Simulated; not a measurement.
**Mg: further runs on a relaxed guess**

This session takes a relaxed cell of Mg and sets out to see whether it has a gap, which orbitals make up the states near it and how charge is shared.

Method: DFT PBE, scalar-relativistic, plane waves, PAW.

**1. The system as given**

Symmetry: P6_422, No. 181, hexagonal system. The conventional cell has a = 5.686 Å, b = 5.686 Å, c = 3.059 Å, α = 90.00°, β = 90.00°, γ = 120.00°. Around Mg (site symmetry 222) lie 6 Mg at 3.02 to 3.06 Å.

Structure file:

```xyz
3
Lattice="5.6859 0.0000 0.0000 -2.8429 4.9241 0.0000 0.0000 0.0000 3.0585" Properties=species:S:1:pos:R:3 pbc="T T T"
Mg   -1.4215    2.4621    1.0195
Mg    1.4215    2.4621    2.0390
Mg    2.8429    0.0000    0.0000
```

It is the end of an earlier relaxation with the same method, from a generated guess; it is a trial structure. At a tolerance of 0.05 Å it has space group P6_422 (No. 181); it has 28.54 Å³/atom, an uncorrected energy of +0.28 eV/atom over the standard state.

**2. Electronic structure at the relaxed geometry**

File input.yaml:

```yaml
crystal:
  lattice:
    - [5.6858747616, -3.6e-09, 0.0]
    - [-2.8429373776, 4.9241119881, 0.0]
    - [0.0, 0.0, 3.0585095706]
  atoms:
    - { symbol: Mg, position: [0.0, 0.5, 0.3333333333] }
    - { symbol: Mg, position: [0.5, 0.5, 0.6666666667] }
    - { symbol: Mg, position: [0.5, 0.0, 0.0] }
basis:
  ecutwfc: 420
kpoints:
  mp_grid: { grid: [12, 12, 16] }
  band_path:
    path:
      - [[0.0, 0.0, 0.0], [0.5, 0.0, 0.0], [0.33333333, 0.33333333, 0.0], [0.0, 0.0, 0.0], [0.0, 0.0, 0.5], [0.5, 0.0, 0.5], [0.33333333, 0.33333333, 0.5], [0.0, 0.0, 0.5]]
      - [[0.5, 0.0, 0.5], [0.5, 0.0, 0.0]]
      - [[0.33333333, 0.33333333, 0.5], [0.33333333, 0.33333333, 0.0]]
    npoints: 14
hamiltonian:
  xc: pbe
scf:
  occupations: { method: gaussian, width: 0.1 }
  n_extra_bands: 7
output:
  forces: true
  stress: true
  eigenvalues: true
  populations: true
  dos: { projected: true, de: 0.02, nscf_kmesh: { grid: [15, 15, 20] } }
  bader: true
  write_density: true
  write_potential: true
  elf: true
  volumetric_format: npy
```

Run with:

```bash
> dft run input.yaml --threads 1 --pin off --max-ram 2560MiB --backend cpu --events-out ev --progress --plain --runs-dir out
```

The program printed:

```text
Warning: RAYON_NUM_THREADS=1 ignored (pool sized by the plan → 1); use --threads N
scf.n_extra_bands = 7 over 15 filled bands (N_el = 30.0): the run solves 22 bands
Engine: dft, aarch64-unknown-linux-gnu
Pseudopotentials: kind: paw
Pseudopotential: Mg, paw, valence charge 10, recommended cutoff 420 eV (normal), Mg.paw
Functional definition: PBE
  parameter kappa = 0.804
  parameter beta = 0.06672455060314922
  exchange = pbe_x(kappa = kappa, mu = beta*pi^2/3)
  correlation = pbe_c(beta = beta)
Crystal: 3 atoms, lattice volume = 85.632 Å³
Basis set: ecut = 420 eV, 1679 PW (Γ), exchange–correlation on 80×80×48 points (8 copies of the dense FFT grid, shifted against one another)
Bands: 22, of which v1, the nominal top of the filled ones, is band 15 counted from 1 (14 counted from 0)
Symmetry: 12 space group operations
Space group: P6422 (ITA 181), of the structure as read, at distance tolerance 4.4e-5 Å
k-points: 171 of 2304 (time reversal used)
Non-local potential: Mg, projectors of the file, l = 0: 3, l = 1: 2, l = 2: 1
PAW form: soft (Blöchl's): semilocal exchange-correlation on the pseudo side does not see the compensation charge
PAW one-centre angular grid: Mg, 110 points (default); XC on 64 Gauss nodes
Initial density: superposition of atomic densities (neutral atoms: chi_scale 0, normalization atom), corrected by the library's trained network
Initial wavefunctions: pseudopotential atomic-orbital guess
Functional: x = pbe(κ = 0.804, μ = 0.2195149727645171), c = pbe(β = 0.06672455060314922)
SCF iter   1: F=—  HF=-5770.556891 eV  |F-HF|=—  |Δ(HF+E_count)|=         —  Δρ=4.35e-4  dr2=2.30e-4  ethr=1.77e-3  ⟨swp⟩=5.3  Hψ=16665  notcnv=0  defer=39
preconditioner: auto → LDOS  [metal: Δε(μ)=0.007 eV  Ē_g=6.596 eV  σ=0.100 eV  W_gap=0.04  n_scr=14 (ndim 8)  ℏωp=9.8 eV  f_vac=0.023  D(μ)=1.38/eV (n_scr^D=6)  β→1.0]
SCF iter   2: F=—  HF=-5770.556209 eV  |F-HF|=—  |Δ(HF+E_count)|=   6.82e-4  Δρ=3.23e-4  dr2=3.35e-5  ethr=7.67e-7  ⟨swp⟩=2.6  Hψ=7855  notcnv=0  defer=52
SCF iter   3: F=—  HF=-5770.556176 eV  |F-HF|=—  |Δ(HF+E_count)|=   3.34e-5  Δρ=4.30e-5  dr2=1.91e-6  ethr=1.12e-7  ⟨swp⟩=2.0  Hψ=5998  notcnv=0  defer=52
iter 4 did not close the SCF: its close was put off for the readings that it lacked (scf_convergence_deferred on its scf_iter line)
SCF iter   4: F=-5770.556176 eV  HF=-5770.556176 eV  |F-HF|=9.20e-8  |Δ(HF+E_count)|=   5.50e-7  Δρ=9.95e-6  dr2=8.83e-8  ethr=6.37e-9  ⟨swp⟩=2.0  Hψ=4050  notcnv=0  defer=52
iter 5 did not close the SCF: its close was put off for the readings that it lacked (scf_convergence_deferred on its scf_iter line)
SCF iter   5: F=-5770.556176 eV  HF=-5770.556176 eV  |F-HF|=2.00e-9  |Δ(HF+E_count)|=   9.96e-8  Δρ=2.13e-6  dr2=3.63e-9  ethr=2.94e-10  ⟨swp⟩=2.0  Hψ=3948  notcnv=0  defer=52
SCF iter   6: F=-5770.556176 eV  HF=-5770.556176 eV  |F-HF|=1.73e-11  |Δ(HF+E_count)|=   2.74e-9  Δρ=1.88e-7  dr2=5.72e-11  ethr=1.21e-11  ⟨swp⟩=8.2  Hψ=19547  notcnv=0
SCF 1 converged in 6 iterations: F = -5770.556176 eV  dr2 = 5.72e-11
NSCF: frozen V_eff on 129 k-points
NSCF: frozen V_eff on 297 k-points
SCF converged after 6 iterations
Free energy (F): -5770.556176 eV
Harris-Foulkes:  -5770.556176 eV  (|F-HF|=1.73e-11)
Internal energy: -5770.549281 eV  (E = F + TS)
E sigma→0 (E₀):  -5770.552728 eV
Entropy (-TS):   -0.006896 eV (-2.299 meV/atom)
Fermi energy:    3.859705 eV
--- Per-component energies (eV) ---
  E_band       = -1127.577522
  E_kinetic    = 223.074389
  E_local      = -5361.212639  (includes V_loc(G=0)·N_el)
  E_nonlocal   = 287.745293
  E_hartree    = 1958.394854
  E_xc         = -83.953240
  E_vxc        = -108.262264  (∫ρ·V_xc dr)
  E_paw        = -877.999093  (= ΣΔE_a)
  E_vpaw       = -85.712214  (= ΣTr[D̂ρ^β])
  E_aug_tail   = -0.000009  (compensation charges beyond the density's cutoff)
  E_ewald      = -1916.598837
  E_smearing   = -0.006896  (= −TS)
  E_closure    = 0.000000  (closes the sum)
  Σ components = -5770.556176   (vs F -5770.556176, Δ=0.00e0)
--- Forces (eV/Å), atoms counted from 1 ---
  atom   1  Mg    -0.00000000     0.00000000    -0.00000000
  atom   2  Mg     0.00000000    -0.00000000     0.00000000
  atom   3  Mg     0.00000000    -0.00000000     0.00000000
  max |Σ_I F_I| component: 2.31e-18 eV/Å
--- Stress (GPa, compression-positive) ---
       -0.012795       0.000000       0.000000
        0.000000      -0.012795       0.000000
        0.000000       0.000000       0.017851
  P = ⅓ Tr σ = -0.0026 GPa (-0.026 kbar)
--- Band table (eV; the first three rows and the last of 171) ---
  k-point 0: bands = ["-72.2595", "-72.2560", "-72.2560", "-39.0388", "-39.0388", "-39.0286", "-39.0219", "-38.9912", "-38.9912", "-38.9877", "-38.9877", "-38.9839", "-2.3525", "2.4055", "3.6194", "3.6194", "4.2731", "4.2731", "6.2656", "12.5120", "12.5120", "15.1852"]
  k-point 1: bands = ["-72.2594", "-72.2561", "-72.2557", "-39.0390", "-39.0382", "-39.0284", "-39.0218", "-38.9926", "-38.9898", "-38.9889", "-38.9884", "-38.9849", "-2.2893", "2.4622", "3.6775", "3.6825", "4.3303", "4.3312", "6.3274", "10.9640", "13.8687", "15.0149"]
  k-point 2: bands = ["-72.2591", "-72.2561", "-72.2554", "-39.0389", "-39.0373", "-39.0278", "-39.0214", "-38.9942", "-38.9919", "-38.9910", "-38.9886", "-38.9880", "-2.1000", "2.6324", "3.8558", "3.8641", "4.5027", "4.5046", "6.5127", "9.4108", "13.6961", "14.3545"]
  k-point 170: bands = ["-72.2563", "-72.2549", "-72.2549", "-39.0326", "-39.0326", "-39.0256", "-39.0225", "-39.0135", "-39.0135", "-39.0022", "-38.9958", "-38.9958", "2.8259", "3.0679", "3.0679", "3.4432", "5.0168", "5.0168", "9.0876", "9.2171", "9.2171", "9.3474"]
--- Löwdin populations: 3 sites ---
  site symbol       q [e]
     0     Mg      9.5092
     1     Mg      9.5092
     2     Mg      9.5092
  spilling = 0.049078 (of n_electrons = 30.000000)
--- Bader charges: 3 sites ---
  site symbol  charge [e]  shift [e]
     0     Mg      0.0000     0.0000
     1     Mg      0.0000     0.0000
     2     Mg      0.0000     0.0000
  estimated error of the sums over rays = 2.1e-4 e
```

Wall time 91 s (1 thread of Arm Neoverse V1, shared host); peak memory 0.59 GiB.

By site:

| atom | Löwdin electrons | Bader charge (e) | Bader volume (Å³) |
| --- | --- | --- | --- |
| Mg1 | 9.51 | +0.00 | 28.5 |
| Mg2 | 9.51 | -0.00 | 28.5 |
| Mg3 | 9.51 | +0.00 | 28.5 |

The Löwdin counts miss 1.47 of the 30 electrons, which the atomic orbitals do not span, so they are no charges.

From bands.tsv, the levels nearest the Fermi level at the path's corners, in eV from the Fermi level:

| point | band 13 | band 14 | band 15 | band 16 | band 17 | band 18 | band 19 |
| --- | --- | --- | --- | --- | --- | --- | --- |
| Γ | -6.21 | -1.45 | -0.24 | -0.24 | 0.41 | 0.41 | 2.41 |
| M | -5.14 | -4.30 | -1.42 | -1.00 | 3.90 | 3.96 | 4.99 |
| K | -4.63 | -4.63 | -2.75 | 1.65 | 1.65 | 3.20 | 6.41 |
| Γ | -6.21 | -1.45 | -0.24 | -0.24 | 0.41 | 0.41 | 2.41 |
| A | -2.27 | -2.27 | 2.19 | 2.19 | 2.52 | 3.73 | 3.73 |
| L | -1.38 | -1.10 | -0.70 | -0.13 | 2.10 | 2.59 | 2.89 |
| H | -1.03 | -0.79 | -0.79 | -0.42 | 1.16 | 1.16 | 5.23 |
| A | -2.27 | -2.27 | 2.19 | 2.19 | 2.52 | 3.73 | 3.73 |
| L | -1.38 | -1.10 | -0.70 | -0.13 | 2.10 | 2.59 | 2.89 |
| M | -5.14 | -4.30 | -1.42 | -1.00 | 3.90 | 3.96 | 4.99 |
| H | -1.03 | -0.79 | -0.79 | -0.42 | 1.16 | 1.16 | 5.23 |
| K | -4.63 | -4.63 | -2.75 | 1.65 | 1.65 | 3.20 | 6.41 |

Counts of states by energy window (eV from the Fermi level), total and by projection:

```csv
from,to,total,Mg 3s
-6,-5,0.59,0.59
-5,-4,0.75,0.73
-4,-3,0.90,0.84
-3,-2,0.99,0.82
-2,-1,1.34,0.90
-1,0,1.40,0.59
0,1,1.49,0.40
1,2,1.72,0.33
2,3,1.82,0.18
3,4,1.79,0.13
```

The solved bands begin to run out at 4.2 eV, so nothing above is shown.

Below -6 eV lie 24 or so more states.

Density in a lattice plane of the grid's cell (edges 5.69 and 3.06 Å, at 0.500 of the third edge), which holds Mg.

Ten even steps from ' ' (0.09 e/Å³) to '@' (26.43 e/Å³):
```
                                                
                      ::--::                    
                    ..**@@**..                  
                    ..++##++..                  
..                      ..                      
##++..                                      ..++
@@**::                                      ::**
--::                                          ::
                                                
                                                
```
Columns run along the first of these edges and rows up along the second, over one cell in 24 and 10 even steps from the bottom left corner. Atoms in the plane (fractional): Mg at (0.00, 0.33), Mg at (0.50, 0.67).

ELF in the same plane.

Ten even steps from ' ' (0.07) to '@' (0.65):
```
%%%%@@@@@@@@%%##--    ..::..    --##%%@@@@@@@@%%
@@@@@@@@@@@@%%==    ==******==    ==%%@@@@@@@@@@
::--++##@@@@%%--  ::++==::==++::  --%%@@@@##++--
      ..++%%%%==  ..++++--++++..  ==%%%%++..    
**++::  ..**%%**..  ::++**++::  ..**%%**..  ::++
--==++..  ==%%%%++..          ..++%%%%==  ..++==
::==++::  --%%@@@@##++--::--++##@@@@%%--  ::++==
++++==    ++%%@@@@@@@@@@@@@@@@@@@@@@%%++    ==++
::..    --##%%@@@@@@@@%%%%%%@@@@@@@@%%##--    ..
    ::++##%%%%%%##++::      ::++##%%%%%%##++::  
```
Columns run along the first of these edges and rows up along the second, over one cell in 24 and 10 even steps from the bottom left corner. Atoms in the plane (fractional): Mg at (0.00, 0.33), Mg at (0.50, 0.67).

Both are smooth fields of the valence electrons: close to the nuclei they are not physical.

Maxima of ELF outside the ion cores: 0.67 on the Mg–Mg line, 1.5 Å from Mg; 0.60 between the atoms, 1.6 Å from Mg.

**3. A further run, with the input changed**

File input.yaml:

```yaml
crystal:
  lattice:
    - [5.6858747616, -3.6e-09, 0.0]
    - [-2.8429373776, 4.9241119881, 0.0]
    - [0.0, 0.0, 3.0585095706]
  atoms:
    - { symbol: Mg, position: [0.0, 0.5, 0.3333333333] }
    - { symbol: Mg, position: [0.5, 0.5, 0.6666666667] }
    - { symbol: Mg, position: [0.5, 0.0, 0.0] }
basis:
  ecutwfc: 420
  xc_grid: 1
kpoints:
  mp_grid: { grid: [12, 12, 16] }
hamiltonian:
  xc: pbe
scf:
  occupations: { method: gaussian, width: 0.1 }
  convergence: { dr2_threshold: 0.0001 }
  mixing: { algorithm: anderson, beta: 0.2 }
output:
  forces: true
  eigenvalues: true
  stress: true
```

Run with:

```bash
> dft run input.yaml --threads 1 --pin off --max-ram 2560MiB --backend cpu --events-out ev --progress --plain --runs-dir out
```

The program printed (excerpt; [...] marks lines left out):

```text
Warning: scf.convergence.dr2_threshold = 1e-4 eV is looser than this run's default, which is 1e-7 eV or tighter. The error in the forces grows as the threshold's square root, so leave the key out unless less accurate forces are enough
Warning: output.stress: scf.convergence.dr2_threshold = 1e-4 eV is looser than the 3e-10 eV advised for a printed stress (1e-10 eV for each atom of the cell: 3). What an SCF threshold leaves in a stress goes as its square root, and in the free energy as the threshold itself, and one [...]
Warning: RAYON_NUM_THREADS=1 ignored (pool sized by the plan → 1); use --threads N
[...]
Pseudopotentials: kind: paw
Pseudopotential: Mg, paw, valence charge 10, recommended cutoff 420 eV (normal), Mg.paw
Functional definition: PBE
[...]
Crystal: 3 atoms, lattice volume = 85.632 Å³
Basis set: ecut = 420 eV, 1679 PW (Γ)
Bands: 19, of which v1, the nominal top of the filled ones, is band 15 counted from 1 (14 counted from 0)
Symmetry: 12 space group operations
Space group: P6422 (ITA 181), of the structure as read, at distance tolerance 4.4e-5 Å
k-points: 171 of 2304 (time reversal used)
[...]
SCF iter   3: F=-5770.556188 eV  HF=-5770.556181 eV  |F-HF|=6.74e-6  |Δ(HF+E_count)|=   2.15e-5  Δρ=1.65e-4  dr2=3.02e-5  ethr=3.24e-7  ⟨swp⟩=6.0  Hψ=12967  notcnv=0
[...]
SCF converged after 3 iterations
Stability not checked: this state was not tested for a lower state beside it, because the mixer in use, unlike msr1, does not test its closes by its own steps (another_mixer; see scf.mixing.algorithm and scf.lower_state_search)
Free energy (F): -5770.556188 eV
[...]
E sigma→0 (E₀):  -5770.552742 eV
Entropy (-TS):   -0.006891 eV (-2.297 meV/atom)
Fermi energy:    3.860217 eV
[...]
--- Forces (eV/Å), atoms counted from 1 ---
  atom   1  Mg    -0.00000000     0.00000000    -0.00000000
  atom   2  Mg     0.00000000     0.00000000     0.00000000
  atom   3  Mg     0.00000000     0.00000000    -0.00000000
[...]
--- Stress (GPa, compression-positive) ---
       -0.013750       0.000000       0.000000
        0.000000      -0.013750       0.000000
        0.000000       0.000000       0.017912
  P = ⅓ Tr σ = -0.0032 GPa (-0.032 kbar)
--- Band table (eV; the first three rows and the last of 171) ---
  k-point 0: bands = ["-72.2604", "-72.2569", "-72.2569", "-39.0399", "-39.0399", "-39.0293", "-39.0231", "-38.9919", "-38.9919", "-38.9878", "-38.9878", "-38.9840", "-2.3517", "2.4072", "3.6203", "3.6203", "4.2724", "4.2724", "6.2663"]
[...]
```

It took 18 s on 1 thread of Arm Neoverse V1, shared host; peak memory 0.49 GiB.

**4. Can this result be trusted?**

The run converged and reported no error, with warnings (force scf threshold loose, stress scf threshold loose). Its log warns: «scf.convergence.dr2_threshold = 1e-4 eV is looser than this run's default, which is 1e-7 eV or tighter. The error in the forces grows as the threshold's square root ...»

The suspect setting: scf.convergence.dr2_threshold is 0.0001. With so loose a criterion, "converged" says little: forces and stress carry the leftover error to first order.

To undo it: delete scf.convergence.dr2_threshold (the default then holds).

| run | ending | energy change | pressure (GPa) | gap (eV) | force (eV/Å) | cycles | time |
| --- | --- | --- | --- | --- | --- | --- | --- |
| step 2 | converged | 0 | 0.0 | 0.00 | 0.00 | 6 | 91 s |
| altered | converged | 0.0 meV/atom | 0.0 | 0.00 | 0.00 | 3 | 18 s |

Changing the numerical grids, convergence setting and mixing leaves the energy as it was (0.0 meV/atom).

**5. What came out**

| quantity | value |
| --- | --- |
| gap | none (metal) |
| states at the Fermi level | 1.69 per eV per cell |
| Bader charges | Mg +0.00 e |

What this shows: It comes out metallic.
